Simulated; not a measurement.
**H on a Ta(111) slab cut from the Fm-3m phase: a line through a two-coordinate scan**

Aim: follow the energy of H on a Ta(111) slab cut from the Fm-3m phase (3 atoms of substrate and one adsorbate in a 1 × 1 cell) along one coordinate, height of H4 above the plane of Ta3, with the other held at position of H4 along the first surface vector, from above Ta3 = 0.98 Å.

Program: an electronic-structure code. Level of theory: DFT LDA, scalar-relativistic, plane waves, PAW. These are calculated values, not measurements.

5 further runs of the same task are left out: 5 set aside as unsound or not needed. Runs told in other sessions of the task aren't counted.

## (1) Starting point

Symmetry: P1, No. 1, triclinic system. The conventional cell has a = 2.927 Å, b = 2.927 Å, c = 21.780 Å, α = 90.00°, β = 90.00°, γ = 120.00°. Ta (site symmetry 1) is surrounded by 9 Ta at 2.93 Å. Ta (site symmetry 1) is surrounded by 12 Ta at 2.93 Å. Ta (site symmetry 1) has 1 H at 1.66 Å in its first shell of neighbours. H (site symmetry 1) is surrounded by 1 Ta at 1.66 Å.

Coordinates:

```cif
data_structure
_symmetry_space_group_name_H-M 'P1'
_symmetry_Int_Tables_number 1
_cell_length_a 2.9274
_cell_length_b 2.9274
_cell_length_c 21.7804
_cell_angle_alpha 90.000
_cell_angle_beta 90.000
_cell_angle_gamma 120.000
_cell_volume 161.65
loop_
_atom_site_label
_atom_site_type_symbol
_atom_site_symmetry_multiplicity
_atom_site_Wyckoff_symbol
_atom_site_fract_x
_atom_site_fract_y
_atom_site_fract_z
_atom_site_occupancy
Ta1 Ta 1 a 0.66667 0.33333 0.18365 1
Ta2 Ta 1 a 0.33333 0.66667 0.29339 1
Ta3 Ta 1 a 0.00000 0.00000 0.40313 1
H1 H 1 a 0.33333 0.00000 0.46466 1
```

This is the geometry of the first run shown, built on a cell relaxed beforehand with the same method.

## (2) The scan

Atoms count from 1 in the order of the input.

H is moved along a line over the surface and along the normal, above a rigid substrate.

First coordinate, position of H4 along the first surface vector, from above Ta3: 6 values from 0.00 to 2.44 Å, periodic. Second coordinate, height of H4 above the plane of Ta3: 7 values from 0.93 to 3.77 Å.

Nothing else is relaxed. Points are written as (first, second).

## (3) Grid point (0.98 Å, 1.34 Å)

The cell repeats along c, and a dipole correction in the vacuum removes the field between the copies.

input.yaml

```yaml
crystal:
  lattice:
    - [2.9274048678, 0.0, 0.0]
    - [-1.4637024339, 2.5352069827, 0.0]
    - [0.0, 0.0, 21.7804321296]
  atoms:
    - { symbol: Ta, position: [0.6666666667, 0.3333333333, 0.1836510853] }
    - { symbol: Ta, position: [0.3333333333, 0.6666666667, 0.293392529] }
    - { symbol: Ta, position: [0.0, 0.0, 0.4031339726] }
    - { symbol: H, position: [0.3333333333, 0.0, 0.4646570862], spin: 1.0 }
basis:
  ecutwfc: 420
kpoints:
  mp_grid: { grid: [9, 9, 1] }
hamiltonian:
  xc: lda
  pseudopotentials: { kind: paw, paw: { folder: soft_1 } }
scf:
  occupations: { method: gaussian, width: 0.1 }
output:
  forces: true
  eigenvalues: true
  populations: true
magnetization:
  spin_polarized: true
efield:
  axis: 3
  dipole_correction: true
  ramp_width: 0.04
```

Launch:

```
> dft run input.yaml --threads 1 --pin off --max-ram 3072MiB --backend cpu --events-out ev --progress --plain --runs-dir out
```

What it wrote, cut to the lines that bear on the results:

```text
Warning: <dir> the record states the generating functional pbe (its physics header spells it `PBE`), which answers neither for hamiltonian.xc's functional nor for the lda family's — results may be inconsistent (PPs are generated against a specific XC)
[...]
Warning: RAYON_NUM_THREADS=1 ignored (pool sized by the plan → 1); use --threads N
[...]
Pseudopotentials: kind: paw
Pseudopotential: Ta, paw, valence charge 13, recommended cutoff 420 eV (normal), <dir>
Pseudopotential: H, paw, valence charge 1, recommended cutoff 420 eV (normal), <dir>
Functional definition: SPW92
[...]
Crystal: 4 atoms, lattice volume = 161.645 Å³
Basis set: ecut = 420 eV, 3133 PW (Γ)
Bands: 25, of which v1, the nominal top of the filled ones, is band 20 counted from 1 (19 counted from 0)
Symmetry: 1 space group operations
k-points: 41 of 81 (time reversal used)
[...]
Starting moments: Σ|m| = 1 μB on 1 of 4 sites
[...]
SCF iter   1: F=—  HF=-29063.731386 eV  |F-HF|=—  |Δ(HF+E_count)|=         —  Δρ=2.67e-2 (↑1.98e-2 ↓2.67e-2)  dr2=2.46e1  dr2_m=2.41e-1  M=0.204 μB ∫|m|=0.265 μB  β_m=0.30  ethr=3.10e-3  p=-0.000 e·Å  D=-3.01e-7 V/Å  ΔV_dip=0.00 eV  dr2_dipole=5.28e0  V_vac-E_F(+/−)=7.76/7.76 eV  [...]
spin=Collinear: LDOS preconditioning applied to the charge; magnetization (m = ρ↑ − ρ↓) channel mixes plain (no charge-response kernel on spin).
[...]
spin-set hold released at iteration 7 (site moments contracting): the magnetisation degrees of freedom join the quasi-Newton model from the next iteration; the mixer history was flushed
[...]
density mixer auto → msr1: a metal under ldos (density of states about μ 2.49 of a free-electron gas's, 14 screened modes)
[...]
SCF iter  18: F=-29062.548201 eV  HF=-29062.548201 eV  |F-HF|=1.46e-11  |Δ(HF+E_count)|=  5.46e-11  Δρ=4.27e-8 (↑4.03e-8 ↓4.27e-8)  dr2=4.86e-12  dr2_m=1.16e-12  M=0.000 μB ∫|m|=0.000 μB  ethr=1.00e-12  p=-0.015 e·Å  D=-1.64e-2 V/Å  ΔV_dip=0.36 eV  dr2_dipole=6.92e-17  [...]
WARN: the starting moments were not kept: the SCF closed with an absolute magnetisation of 6.0e-6 μB, where they sum to 1 μB in size (1 site). That is at most 0.1 of that sum. Measured as dr2_m measures the in/out step, that magnetisation stands 2.4e-12 eV from none, at or under the [...]
SCF converged after 18 iterations
Magnetization: 0.0000 μB (20.0000 up, 20.0000 down)
Absolute magnetization: 0.0000 μB (∫|ρ↑−ρ↓|, with the PAW one-centre terms)
Spin contamination: 0.0000 ħ² per cell (⟨S²⟩ above its minimum at these occupations)
Per-site moments (μB) at R_I (Å): [(2.0621958046973118e-6, 1.2075545079675), (-7.912252210409152e-7, 1.207554507451327), (-2.0231204342309157e-7, 0.6837787940395977), (-1.661159304163124e-8, 0.6837787940395977)]
Free energy (F): -29062.548201 eV
[...]
E sigma→0 (E₀):  -29062.535010 eV
Entropy (-TS):   -0.026383 eV (-6.596 meV/atom)
Fermi energy:    3.117275 eV
Dipole field:    D = -0.016376 V/Å  (p = -0.014629 e·Å, saw-weighted, corrected)
Work function:   Φ+ = 5.1488 eV   Φ− = 4.7921 eV
Levels:          The Fermi level and band energies are counted from a zero that moves with the ramp; work functions are not
[...]
--- Forces (eV/Å), atoms counted from 1 ---
  atom   1  Ta    -0.02602070     0.01136912    -0.08215056
  atom   2  Ta     0.17470976    -0.09903179    -0.29009202
  atom   3  Ta    -2.59016090     0.14128512    -1.31047065
  atom   4  H      2.44146926    -0.05362205     1.68270991
[...]
--- Band table (eV; the first three rows and the last of 82) ---
[... band rows left out ...]
[...]
--- Löwdin populations: 4 sites ---
  site symbol       q [e]    m [muB]
     0     Ta     12.9492     0.0000
     1     Ta     12.8502    -0.0000
     2     Ta     12.8165    -0.0000
     3      H      1.1243    -0.0000
  spilling = 0.006494 (of n_electrons = 40.000000)
```

Wall time 60 s (1 thread of Arm Neoverse V2, shared host); peak memory 0.48 GiB.

This gives work function 5.15 eV (top face), 4.79 eV (bottom face); dipole along +c -0.015 e·Å per cell.

## (4) The run at (0.98 Å, 1.76 Å)

input.yaml, as its differences from that of step 3:

```diff
@@ -9,3 +9,3 @@
     - { symbol: Ta, position: [0.0, 0.0, 0.4031339726] }
-    - { symbol: H, position: [0.3333333333, 0.0, 0.4646570862], spin: 1.0 }
+    - { symbol: H, position: [0.3333333333, 0.0, 0.4839404502], spin: 1.0 }
 basis:
```

Launch:

```
> dft run input.yaml --threads 1 --pin off --max-ram 3072MiB --backend cpu --events-out ev --progress --plain --runs-dir out
```

What it wrote, cut to the lines that bear on the results:

```text
Warning: <dir> the record states the generating functional pbe (its physics header spells it `PBE`), which answers neither for hamiltonian.xc's functional nor for the lda family's — results may be inconsistent (PPs are generated against a specific XC)
[...]
Warning: RAYON_NUM_THREADS=1 ignored (pool sized by the plan → 1); use --threads N
[...]
Pseudopotentials: kind: paw
Pseudopotential: Ta, paw, valence charge 13, recommended cutoff 420 eV (normal), <dir>
Pseudopotential: H, paw, valence charge 1, recommended cutoff 420 eV (normal), <dir>
Functional definition: SPW92
[...]
Crystal: 4 atoms, lattice volume = 161.645 Å³
Basis set: ecut = 420 eV, 3133 PW (Γ)
Bands: 25, of which v1, the nominal top of the filled ones, is band 20 counted from 1 (19 counted from 0)
Symmetry: 1 space group operations
k-points: 41 of 81 (time reversal used)
[...]
Starting moments: Σ|m| = 1 μB on 1 of 4 sites
[...]
WARN: the starting moments were not kept: the SCF closed with an absolute magnetisation of 1.3e-5 μB, where they sum to 1 μB in size (1 site). That is at most 0.1 of that sum. Measured as dr2_m measures the in/out step, that magnetisation stands 9.5e-12 eV from none, at or under the [...]
Spin contamination: 0.0000 ħ² per cell (⟨S²⟩ above its minimum at these occupations)
Per-site moments (μB) at R_I (Å): [(3.2451933541813964e-6, 1.2075545079675), (-1.6069448539108622e-6, 1.207554507451327), (-1.4501513185726613e-6, 0.8301185922508836), (2.6301716095997055e-7, 0.8301185922508836)]
Free energy (F): -29062.472390 eV
[...]
E sigma→0 (E₀):  -29062.457823 eV
Entropy (-TS):   -0.029135 eV (-7.284 meV/atom)
Fermi energy:    2.946823 eV
Dipole field:    D = -0.038031 V/Å  (p = -0.033973 e·Å, saw-weighted, corrected)
Work function:   Φ+ = 5.6436 eV   Φ− = 4.8153 eV
Levels:          The Fermi level and band energies are counted from a zero that moves with the ramp; work functions are not
[...]
--- Forces (eV/Å), atoms counted from 1 ---
  atom   1  Ta    -0.03202661    -0.00679202    -0.14728726
  atom   2  Ta     0.15112822    -0.09632296    -0.31066976
  atom   3  Ta    -0.60107041     0.17028708     1.91849378
  atom   4  H      0.48196900    -0.06717233    -1.46053850
[...]
--- Band table (eV; the first three rows and the last of 82) ---
[... band rows left out ...]
[...]
--- Löwdin populations: 4 sites ---
  site symbol       q [e]    m [muB]
     0     Ta     12.9503     0.0000
     1     Ta     12.8605    -0.0000
     2     Ta     12.8003    -0.0000
     3      H      1.1252     0.0000
  spilling = 0.006592 (of n_electrons = 40.000000)
```

It took 60 s on 1 thread of Arm Neoverse V2, shared host; peak memory 0.48 GiB.

Read from this run: work function 5.64 eV (top face), 4.82 eV (bottom face); dipole along +c -0.034 e·Å per cell.

## (5) Changing settings: xc_grid 4, mp_grid.grid [6, 6, 1], ecutwfc left out

input.yaml, as its differences from that of step 4:

```diff
@@ -11,5 +11,5 @@
 basis:
-  ecutwfc: 420
+  xc_grid: 4
 kpoints:
-  mp_grid: { grid: [9, 9, 1] }
+  mp_grid: { grid: [6, 6, 1] }
 hamiltonian:
@@ -22,3 +22,2 @@
   eigenvalues: true
-  populations: true
 magnetization:
```

Launch:

```
> dft run input.yaml --threads 1 --pin off --max-ram 3072MiB --backend cpu --events-out ev --progress --plain --runs-dir out
```

What it wrote, cut to the lines that bear on the results:

```text
Warning: <dir> the record states the generating functional pbe (its physics header spells it `PBE`), which answers neither for hamiltonian.xc's functional nor for the lda family's — results may be inconsistent (PPs are generated against a specific XC)
[...]
Warning: RAYON_NUM_THREADS=1 ignored (pool sized by the plan → 1); use --threads N
[...]
Pseudopotentials: kind: paw
Pseudopotential: Ta, paw, valence charge 13, recommended cutoff 420 eV (normal), <dir>
Pseudopotential: H, paw, valence charge 1, recommended cutoff 420 eV (normal), <dir>
Functional definition: SPW92
[...]
Crystal: 4 atoms, lattice volume = 161.645 Å³
Basis set: ecut = 420 eV, 3133 PW (Γ), exchange–correlation on 80×80×600 points (64 copies of the dense FFT grid, shifted against one another)
Bands: 25, of which v1, the nominal top of the filled ones, is band 20 counted from 1 (19 counted from 0)
Symmetry: 1 space group operations
k-points: 20 of 36 (time reversal used)
[...]
Starting moments: Σ|m| = 1 μB on 1 of 4 sites
[...]
WARN: the starting moments were not kept: the SCF closed with an absolute magnetisation of 2.2e-5 μB, where they sum to 1 μB in size (1 site). That is at most 0.1 of that sum. Measured as dr2_m measures the in/out step, that magnetisation stands 3.6e-11 eV from none, at or under the [...]
SCF converged after 19 iterations
Magnetization: 0.0000 μB (20.0000 up, 20.0000 down)
Absolute magnetization: 0.0000 μB (∫|ρ↑−ρ↓|, with the PAW one-centre terms)
Spin contamination: 0.0000 ħ² per cell (⟨S²⟩ above its minimum at these occupations)
Per-site moments (μB) at R_I (Å): [(6.00248591231831e-7, 1.2075545079675), (5.1259222358116e-6, 1.207554507451327), (3.7300681397042446e-6, 0.8301185922508836), (-4.166418007760255e-7, 0.8301185922508836)]
Free energy (F): -29062.425363 eV
[...]
E sigma→0 (E₀):  -29062.410309 eV
Entropy (-TS):   -0.030109 eV (-7.527 meV/atom)
Fermi energy:    2.919903 eV
Dipole field:    D = -0.038767 V/Å  (p = -0.034631 e·Å, saw-weighted, corrected)
Work function:   Φ+ = 5.6931 eV   Φ− = 4.8488 eV
Levels:          The Fermi level and band energies are counted from a zero that moves with the ramp; work functions are not
[...]
--- Forces (eV/Å), atoms counted from 1 ---
  atom   1  Ta    -0.03465528     0.01447554    -0.15835627
  atom   2  Ta     0.13558311    -0.08836717    -0.31068720
  atom   3  Ta    -0.56443077     0.15781918     1.89916148
  atom   4  H      0.46350305    -0.08392802    -1.43011890
[...]
--- Band table (eV; the first three rows and the last of 40) ---
[... band rows left out ...]
[...]
```

Run time: 30 s. Hardware: 1 thread of Arm Neoverse V2, shared host; peak memory 0.4 GiB.

```
    run     ending   energy change  gap (eV)  force (eV/Å)  cycles  time
 step 4  converged               0      0.00          2.02      19  60 s
variant  converged  +11.8 meV/atom      0.00          1.99      19  30 s
```

Changing the numerical grids and k-point mesh moves the energy by +11.8 meV/atom, and the largest force goes from 2.02 to 1.99 eV/Å. The mesh and an integration grid changed together, so this run can't say which moved the energy. Cost: 30 s against 60 s. These settings are too coarse to quote as the system's properties.

[end of part 1 of 2]
